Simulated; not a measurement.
# KSi2: from a guess to a relaxed structure, part 2 of 2

The task: take a trial cell of KSi2 to zero force and stress.

DFT PBE, scalar-relativistic, plane waves, PAW.

## 4. Final relaxation

The end of the coarse run is the new start.

input.yaml reads:

```yaml
crystal:
  lattice:
    - [4.8292900575, 0.0, 0.0]
    - [0.0, 4.8292900575, 0.0]
    - [0.0, 0.0, 28.41028032]
  atoms:
    - { symbol: K, position: [0.0, 0.0, 0.2991874738] }
    - { symbol: Si, position: [0.5, 0.5, 0.3373197137] }
    - { symbol: Si, position: [0.5, 0.5, 0.261055234] }
  periodic: [true, true, false]
basis:
  ecutwfc: 420
kpoints:
  mp_grid: { grid: [10, 10, 1] }
hamiltonian:
  xc: pbe
scf:
  occupations: { method: gaussian, width: 0.1 }
output:
  forces: true
  stress: true
  eigenvalues: true
  write_density: true
  write_potential: true
  elf: true
  volumetric_format: npy
relax:
  adjacent_minimum: "off"
  f_tol: 0.01
  max_steps: 80
  cell: { stress_2d_tol: 0.02 }
```

Launch:

```sh
dft run input.yaml --threads 1 --pin off --max-ram 2048MiB --backend cpu --events-out ev --progress --plain --runs-dir out
```

The program printed, shortened:

```text
Warning: RAYON_NUM_THREADS=1 ignored (pool sized by the plan → 1); use --threads N
[...]
Pseudopotentials: kind: paw
Pseudopotential: K, paw, valence charge 9, recommended cutoff 420 eV (normal), K.paw
Pseudopotential: Si, paw, valence charge 4, recommended cutoff 420 eV (normal), Si.paw
Functional definition: PBE
[...]
Crystal: 3 atoms, lattice volume = 662.586 Å³
Basis set: ecut = 420 eV, 12875 PW (Γ), exchange–correlation on 72×72×384 points (8 copies of the dense FFT grid, shifted against one another)
Bands: 13, of which v1, the nominal top of the filled ones, is band 9 counted from 1 (8 counted from 0)
Symmetry: 16 space group operations
Space group: P4/mmm (ITA 123), of the structure as read, at distance tolerance 8.7e-5 Å
k-points: 21 of 100
[...]
SCF iter   1: F=—  HF=-2806.377249 eV  |F-HF|=—  |Δ(HF+E_count)|=         —  Δρ=1.63e-3  dr2=4.73e-2  ethr=1.77e-3  ⟨swp⟩=11.0  Hψ=2540  notcnv=0
[...]
        0.019793       0.000000       0.000000
        0.000000       0.019793       0.000000
        0.000000       0.000000       0.000000
  P = ½ c Tr σ = 0.0198 N/m
--- Band table (eV; the first three rows and the last of 21) ---
  k-point 0: bands = ["-34.8113", "-18.3727", "-18.2701", "-18.2701", "-12.7759", "-8.8531", "-5.2049", "-4.7576", "-4.7576", "-2.0476", "-2.0476", "-1.2705", "-1.0157"]
[...]
--- Relaxed structure (4 steps of the walk, 4 accepted, 1 SCFs on fresh bases) ---
  F+E_penalty+E_count = -2806.37617550 eV   max|allowed force component| = 1.718e-3 eV/Å   (the final SCF, on the basis selected at the relaxed cell)
  cell:  # Å, volume = 676.6633 Å³
    - [4.880322755579101, -1.0668656761299911e-34, 0.0]
    - [-1.0668656761299911e-34, 4.880322755579101, 0.0]
    - [0.0, 0.0, 28.41028032]
  atoms:
    - { symbol: K, position: [-4.3618955407371274e-36, 4.4138228686030445e-37, 0.29918747383333333] }
    - { symbol: Si, position: [0.49999999999999994, 0.49999999999999994, 0.3371011536234555] }
    - { symbol: Si, position: [0.49999999999999994, 0.49999999999999994, 0.2612737940432112] }
```

It took 86 s on 1 thread of Arm Neoverse V1, shared host; peak memory 0.7 GiB.

Step by step:

```csv
step,energy from step 1 (eV/cell),largest force component (eV/Å),area (Å²)
1,0.0000,0.1208,23.322
2,-0.0013,0.0458,23.413
3,-0.0029,0.0456,23.705
4,-0.0032,0.0017,23.818
5,-0.0033,0.0017,23.818
```

Step 1 is the start. The plane-wave basis is chosen anew at step 5, where the geometry repeats and the energy can jump.

```csv
,before,after
a (Å),4.829,4.880
b (Å),4.829,4.880
γ (°),90.0,90.0
area (Å²/atom),7.77,7.94
thickness between outermost nuclei (Å),2.17,2.15
shortest distance (Å),2.167,2.154
layer group,p4/mmm (No. 61),p4/mmm (No. 61)
```

Density in a lattice plane of the grid's cell (edges 4.88 and 28.41 Å, at 0.500 of the third edge), which holds Si.

Ten even steps from ' ' (0.00 e/Å³) to '@' (0.63 e/Å³):
```
            
            
            
            
            
            
            
            
            
            
            
            
    ++--++  
  ..==@@==..
    ++--++  
            
            
            
            
            
```
Columns run along the first of these edges and rows up along the second, over one cell in 6 and 20 even steps from the bottom left corner. Atoms in the plane (fractional): Si at (0.50, 0.34), Si at (0.50, 0.26).

ELF in the same plane.

Ten even steps from ' ' (0.00) to '@' (0.89):
```
            
            
            
            
            
            
            
            
            
            
      ..    
  ::%%@@%%::
  **@@%%@@**
  ++%%@@%%++
  **@@%%@@**
  --%%@@%%--
    ......  
            
            
            
```
Columns run along the first of these edges and rows up along the second, over one cell in 6 and 20 even steps from the bottom left corner. Atoms in the plane (fractional): Si at (0.50, 0.34), Si at (0.50, 0.26).

Both are smooth fields of the valence electrons: close to the nuclei they are not physical.

The highest ELF values outside the cores: 0.96 beside Si, off the lines to its neighbours, 1.1 Å from Si; 0.83 in the shell around Si, 1.0 Å from Si.

## 5. The same system, input altered

Changes to input.yaml since step 4:

```diff
@@ -17,11 +17,7 @@
 scf:
-  occupations: { method: gaussian, width: 0.1 }
+  max_iter: 75
 output:
   forces: true
+  eigenvalues: true
   stress: true
-  eigenvalues: true
-  write_density: true
-  write_potential: true
-  elf: true
-  volumetric_format: npy
 relax:
```

Launch:

```sh
dft run input.yaml --threads 1 --pin off --max-ram 2048MiB --backend cpu --events-out ev --progress --plain --runs-dir out
```

The program printed:

```text
Error: YAML parse error: `scf.occupations.method` is required: fixed only where the cell keeps a band gap throughout the run, explicit beside scf.occupations.values (under evaluate: without them), else a smearing such as fermi_dirac (scf.occupations.width is optional; its entry in the input reference gives the default)
```

Run time: 0.03 s. Hardware: 1 thread of Arm Neoverse V1, shared host; peak memory 0.022 GiB.

## 6. Diagnosis

Nothing was computed: the input was turned down at the start. Its message: «`scf.occupations.method` is required: fixed only where the cell keeps a band gap throughout the run, explicit beside scf.occupations.values (under evaluate: without them) ...»

Look at the input: scf.occupations.method is missing; scf.occupations.width is missing. The input leaves out something that has no default.

What to do: set scf.occupations.method to gaussian and scf.occupations.width to 0.1.

## 7. Outcome

What follows sums up all 2 parts. Changes of volume or cell count from the first structure of part 1.

| quantity | value |
| --- | --- |
| symmetry at the end (tolerance 0.05 Å) | layer group p4/mmm (No. 61) |
| relaxed cell | a = 4.880 Å, b = 4.880 Å, γ = 90.0° |
| area | 7.94 Å²/atom |
| thickness between outermost nuclei | 2.15 Å |
| energy over the elements | +1.02 eV/atom |
| gap on the mesh | none (metal) |

What this shows: The layer group p4/mmm (No. 61) is kept, and the area per atom grows by 28.9 % from the first guess. With a positive formation energy it can't be a ground state. No finished test with a distortion of lower symmetry is shown, so the end may be a saddle point. 
